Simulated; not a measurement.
# C₆H₁₂O₃: a spread of methods and bases, part 2 of 2

Gaussian basis; the settings change from run to run. The steps go on from the part before.

## 8. MP2/6-31++G**

Set apart from the defaults: atoms shaken by 0.15 Å, correlated electrons set to outside_noble_gas.

File in.yaml:

```yaml
crystal:
  periodic: [false, false, false]
  atoms:
    - {symbol: C, position_ang: [2.068208, 1.550411, -1.845630]}
    - {symbol: C, position_ang: [1.002148, 1.523485, -0.988201]}
    - {symbol: O, position_ang: [-0.265078, 0.986106, -1.620484]}
    - {symbol: C, position_ang: [-1.170137, 1.151718, -0.870089]}
    - {symbol: O, position_ang: [-1.186874, 0.359733, 0.197098]}
    - {symbol: C, position_ang: [-1.737453, -0.759439, 0.196191]}
    - {symbol: O, position_ang: [-1.811570, -1.277962, -0.384208]}
    - {symbol: C, position_ang: [-1.287238, -1.707188, 1.864458]}
    - {symbol: C, position_ang: [0.207559, -2.106504, 2.072063]}
    - {symbol: H, position_ang: [2.187738, 1.594456, -3.013112]}
    - {symbol: H, position_ang: [2.560364, 1.937161, -1.520506]}
    - {symbol: H, position_ang: [2.459150, 0.180525, -2.026649]}
    - {symbol: H, position_ang: [1.322357, 1.201669, 0.049418]}
    - {symbol: H, position_ang: [0.655857, 2.488289, -0.843067]}
    - {symbol: H, position_ang: [-1.289535, 2.019538, -0.559466]}
    - {symbol: H, position_ang: [-2.374331, 0.691484, -1.422532]}
    - {symbol: H, position_ang: [-1.687786, -2.509730, 1.926382]}
    - {symbol: H, position_ang: [-1.649937, -1.098498, 2.543038]}
    - {symbol: H, position_ang: [0.054879, -2.544019, 2.873525]}
    - {symbol: H, position_ang: [0.352622, -2.367241, 1.380553]}
    - {symbol: H, position_ang: [0.876157, -0.994509, 1.646965]}
basis:
  gaussian: {orbitals: "6-31++G**"}
hamiltonian: {xc: {name: HF}}
correlation: {method: mp2, electrons: outside_noble_gas}
output: {forces: true}
```

Started as:

```bash
dft run in.yaml --threads 4 --pin off --events-out ev --progress --plain --max-ram 66560MiB --backend cpu
```

What it wrote (excerpt; [...] marks lines left out):

```text
Functional definition: HF
  name "HF"
  cite "Fock, Z. Phys. 61, 126 (1930) doi:10.1007/BF01340294"
  parent pbe
[...]
2180 factors; integrals over basis functions are off by at most 1.2e-3 eV
[...]
mean field -12439.96090402 eV, -457.1601311146 hartree, gradient 5.6e-6 eV, S^2 0.000000; 0 other end points of the search recorded, 0 dependent functions left out
9 core orbitals not correlated: weight in the atoms' cores, before any rotation towards them, 1.000 or more for the frozen orbitals, at most 0.000 for the correlated occupied ones
reference -12439.96090402 eV, -457.1601311146 hartree; 27, 27 occupied and 207, 207 virtual orbitals, 2180 factors
second order -36.88276082 eV of doubles, -0.00000000 eV of singles
[...]
Total energy: -12476.84366485 eV, -458.5155475748 hartree
Atom 0 at     2.068208     1.550411    -1.845630 Å, force   -26.389351   -31.212086   -27.196629 eV/Å
[...]
Atom 11 at     2.459150     0.180525    -2.026649 Å, force    -0.596820     4.071175     1.308911 eV/Å
Atom 12 at     1.322357     1.201669     0.049418 Å, force    -0.988968    -0.714417    -1.305302 eV/Å
Atom 13 at     0.655857     2.488289    -0.843067 Å, force    -0.446879     2.620886     0.635211 eV/Å
Atom 14 at    -1.289535     2.019538    -0.559466 Å, force    -1.659408     8.800797     3.031968 eV/Å
Atom 15 at    -2.374331     0.691484    -1.422532 Å, force     3.255879     2.096899     0.585181 eV/Å
Atom 16 at    -1.687786    -2.509730     1.926382 Å, force    -6.253284   -10.429218    -0.056925 eV/Å
Atom 17 at    -1.649937    -1.098498     2.543038 Å, force    -1.569275     3.122248     4.066208 eV/Å
Atom 18 at     0.054879    -2.544019     2.873525 Å, force     0.994892    -4.286818     8.082730 eV/Å
Atom 19 at     0.352622    -2.367241     1.380553 Å, force     7.246813   -14.781427   -30.452141 eV/Å
Atom 20 at     0.876157    -0.994509     1.646965 Å, force    -1.410532    -2.871540     3.127740 eV/Å
Dipole moment:     0.220895     0.404836    -0.188687 e Å
```

It took 23 s on 4 threads of AMD EPYC 7R13, shared host.

Largest force 182.763 eV/Å, dipole 2.39 D.

## 9. RPA/def2-TZVP

Set apart from the defaults: high accuracy, the search for lower states set to full.

File in.yaml:

```yaml
crystal:
  periodic: [false, false, false]
  atoms:
    - {symbol: C, position_ang: [2.177564, 1.357565, -1.926438]}
    - {symbol: C, position_ang: [1.005089, 1.531467, -0.997887]}
    - {symbol: O, position_ang: [-0.102799, 0.836068, -1.543322]}
    - {symbol: C, position_ang: [-1.266004, 0.975052, -0.825141]}
    - {symbol: O, position_ang: [-1.199822, 0.298952, 0.430456]}
    - {symbol: C, position_ang: [-1.570673, -1.001536, 0.437952]}
    - {symbol: O, position_ang: [-2.040759, -1.567333, -0.508195]}
    - {symbol: C, position_ang: [-1.295080, -1.624468, 1.776245]}
    - {symbol: C, position_ang: [0.200169, -1.835195, 1.992854]}
    - {symbol: H, position_ang: [1.947571, 1.753277, -2.917353]}
    - {symbol: H, position_ang: [3.050119, 1.885272, -1.535632]}
    - {symbol: H, position_ang: [2.430697, 0.300876, -2.029831]}
    - {symbol: H, position_ang: [1.237654, 1.140897, -0.000270]}
    - {symbol: H, position_ang: [0.746485, 2.594645, -0.886123]}
    - {symbol: H, position_ang: [-1.459693, 2.020689, -0.560565]}
    - {symbol: H, position_ang: [-2.071762, 0.551487, -1.422001]}
    - {symbol: H, position_ang: [-1.829995, -2.573614, 1.807934]}
    - {symbol: H, position_ang: [-1.695235, -0.970816, 2.555613]}
    - {symbol: H, position_ang: [0.380580, -2.312103, 2.957683]}
    - {symbol: H, position_ang: [0.620558, -2.476711, 1.215569]}
    - {symbol: H, position_ang: [0.735355, -0.884481, 1.978464]}
basis:
  gaussian: {orbitals: def2-TZVP}
hamiltonian: {xc: {name: HF}}
correlation: {method: rpa}
accuracy: high
scf: {lower_state_search: full}
```

Started as:

```bash
dft run in.yaml --threads 4 --pin off --events-out ev --progress --plain --max-ram 66560MiB --backend cuda --devices 0, --max-vram 37GiB
```

What it wrote:

```text
Functional definition: HF
  name "HF"
  cite "Fock, Z. Phys. 61, 126 (1930) doi:10.1007/BF01340294"
  parent pbe
  exchange = exact_x
  correlation = 0
6725 factors; integrals over basis functions are off by at most 1.8e-7 eV
mean field evaluation 1: about -12482.1930 eV, gradient 5.5e1 eV
mean field evaluation 2: about -12482.5269 eV, gradient 5.5e1 eV
mean field evaluation 4: about -12489.2639 eV, gradient 7.2e0 eV
mean field evaluation 8: about -12489.4111 eV, gradient 5.7e-1 eV
mean field evaluation 16: about -12489.4131 eV, gradient 3.4e-7 eV
mean field -12489.41311341 eV, -458.9774662895 hartree, gradient 2.5e-8 eV, S^2 0.000000; 0 other end points of the search recorded, 0 dependent functions left out
9 core orbitals not correlated: weight in the atoms' cores, before any rotation towards them, 1.000 or more for the frozen orbitals, at most 0.000 for the correlated occupied ones
reference -12489.41311341 eV, -458.9774662895 hartree; 27, 27 occupied and 315, 315 virtual orbitals, 6725 factors
Total energy: -12543.15796359 eV, -460.9525531040 hartree
```

It took 17 s on 1 × H100 (card shared with other runs) with 4 threads of AMD EPYC 7R13, shared host; peak host memory 3.8 GiB.

## 10. B2PLYP/def2-mTZVP

in.yaml, as its differences from that of step 9:

```diff
@@ -25,6 +25,4 @@
 basis:
-  gaussian: {orbitals: def2-TZVP}
-hamiltonian: {xc: {name: HF}}
-correlation: {method: rpa}
-accuracy: high
-scf: {lower_state_search: full}
+  gaussian: {orbitals: def2-mTZVP}
+hamiltonian: {xc: {name: B2PLYP}}
+output: {forces: true}
```

Started as:

```bash
dft run in.yaml --threads 4 --pin off --events-out ev --progress --plain --max-ram 66560MiB --backend cpu
```

What it wrote (excerpt; [...] marks lines left out):

```text
Functional definition: B2PLYP
  name "B2PLYP"
  cite "Grimme, J. Chem. Phys. 124, 034108 (2006) doi:10.1063/1.2148954"
  cite "Becke, Phys. Rev. A 38, 3098 (1988) doi:10.1103/PhysRevA.38.3098"
  cite "Lee, Yang & Parr, Phys. Rev. B 37, 785 (1988) doi:10.1103/PhysRevB.37.785"
[...]
2122 factors; integrals over basis functions are off by at most 1.0e-3 eV
[...]
mean field -12537.98215066 eV, -460.7623454871 hartree, gradient 9.8e-6 eV, S^2 0.000000; 0 other end points of the search recorded, 0 dependent functions left out
9 core orbitals not correlated: weight in the atoms' cores, before any rotation towards them, 1.000 or more for the frozen orbitals, at most 0.000 for the correlated occupied ones
reference -12537.98239017 eV, -460.7623542891 hartree; 27, 27 occupied and 186, 186 virtual orbitals, 2122 factors
second order -46.91786220 eV of doubles, -0.00000000 eV of singles
[...]
Atom 11 at     2.430697     0.300876    -2.029831 Å, force    -0.019340     0.082348     0.007079 eV/Å
Atom 12 at     1.237654     1.140897    -0.000270 Å, force    -0.026577     0.039194    -0.086868 eV/Å
Atom 13 at     0.746485     2.594645    -0.886123 Å, force     0.019156    -0.083014    -0.006587 eV/Å
Atom 14 at    -1.459693     2.020689    -0.560565 Å, force    -0.006752    -0.107258    -0.043547 eV/Å
Atom 15 at    -2.071762     0.551487    -1.422001 Å, force     0.080918     0.098394     0.054158 eV/Å
Atom 16 at    -1.829995    -2.573614     1.807934 Å, force     0.035762     0.065450     0.002444 eV/Å
Atom 17 at    -1.695235    -0.970816     2.555613 Å, force     0.024078    -0.052314    -0.044141 eV/Å
Atom 18 at     0.380580    -2.312103     2.957683 Å, force    -0.000605     0.030275    -0.066661 eV/Å
Atom 19 at     0.620558    -2.476711     1.215569 Å, force    -0.025339     0.037007     0.060997 eV/Å
Atom 20 at     0.735355    -0.884481     1.978464 Å, force    -0.041571    -0.075993     0.009251 eV/Å
Dipole moment:     0.289127     0.363977     0.419719 e Å
```

Wall time 29 s (4 threads of AMD EPYC 7R13, shared host).

Largest force 1.073 eV/Å, dipole 3.01 D.

## 11. All runs side by side

```csv
level,charge,multiplicity,geometry,functions,energy (eV),time
BHLYP/cc-pVTZ-DK,0,1,relaxed,438,-12563.940,7.5 s
wPBEh/def2-mTZVPP,0,1,"relaxed, point charge",246,-12550.547,11 s
wB97M-V/pcseg-2,0,1,relaxed,438,-12558.839,10 s
wB97/x2c-TZVPPall,0,1,relaxed,447,-12569.115,9 s
r2SCAN50/6-31G,0,1,relaxed,105,-12544.562,3.4 s
PBE0-DH/def2-TZVPP,0,1,scaled,447,-12548.630,12 s
MP2/6-31++G**,0,1,shaken,243,-12476.844,23 s
RPA/def2-TZVP,0,1,relaxed,351,-12543.158,17 s
B2PLYP/def2-mTZVP,0,1,relaxed,222,-12550.650,29 s
```

## 12. Outcome

The summary covers parts 1 to 2.

| quantity | value |
| --- | --- |
| runs | 9 |
| quickest | r2SCAN50/6-31G, 3.4 s |
| slowest | B2PLYP/def2-mTZVP, 29 s |
| spread of total energies, same state and geometry | 26.0 eV |
| dipole, same state and geometry | 3.01 to 3.34 D |

In words: Run time spans a factor of 9, from r2SCAN50/6-31G to B2PLYP/def2-mTZVP. The jobs differ in tasks and options as well as level. Total energies at one charge and spin differ by 26 eV between levels, so only differences within one level mean anything. At the PBE0-D4/def2-TZVP geometry and in the same state, runs without warnings or point charges leave forces up to 2.07 eV/Å (r2SCAN50/6-31G), against 182.8 eV/Å where the atoms were moved. At that geometry and state the dipole changes by 11 % between the lowest and highest value.
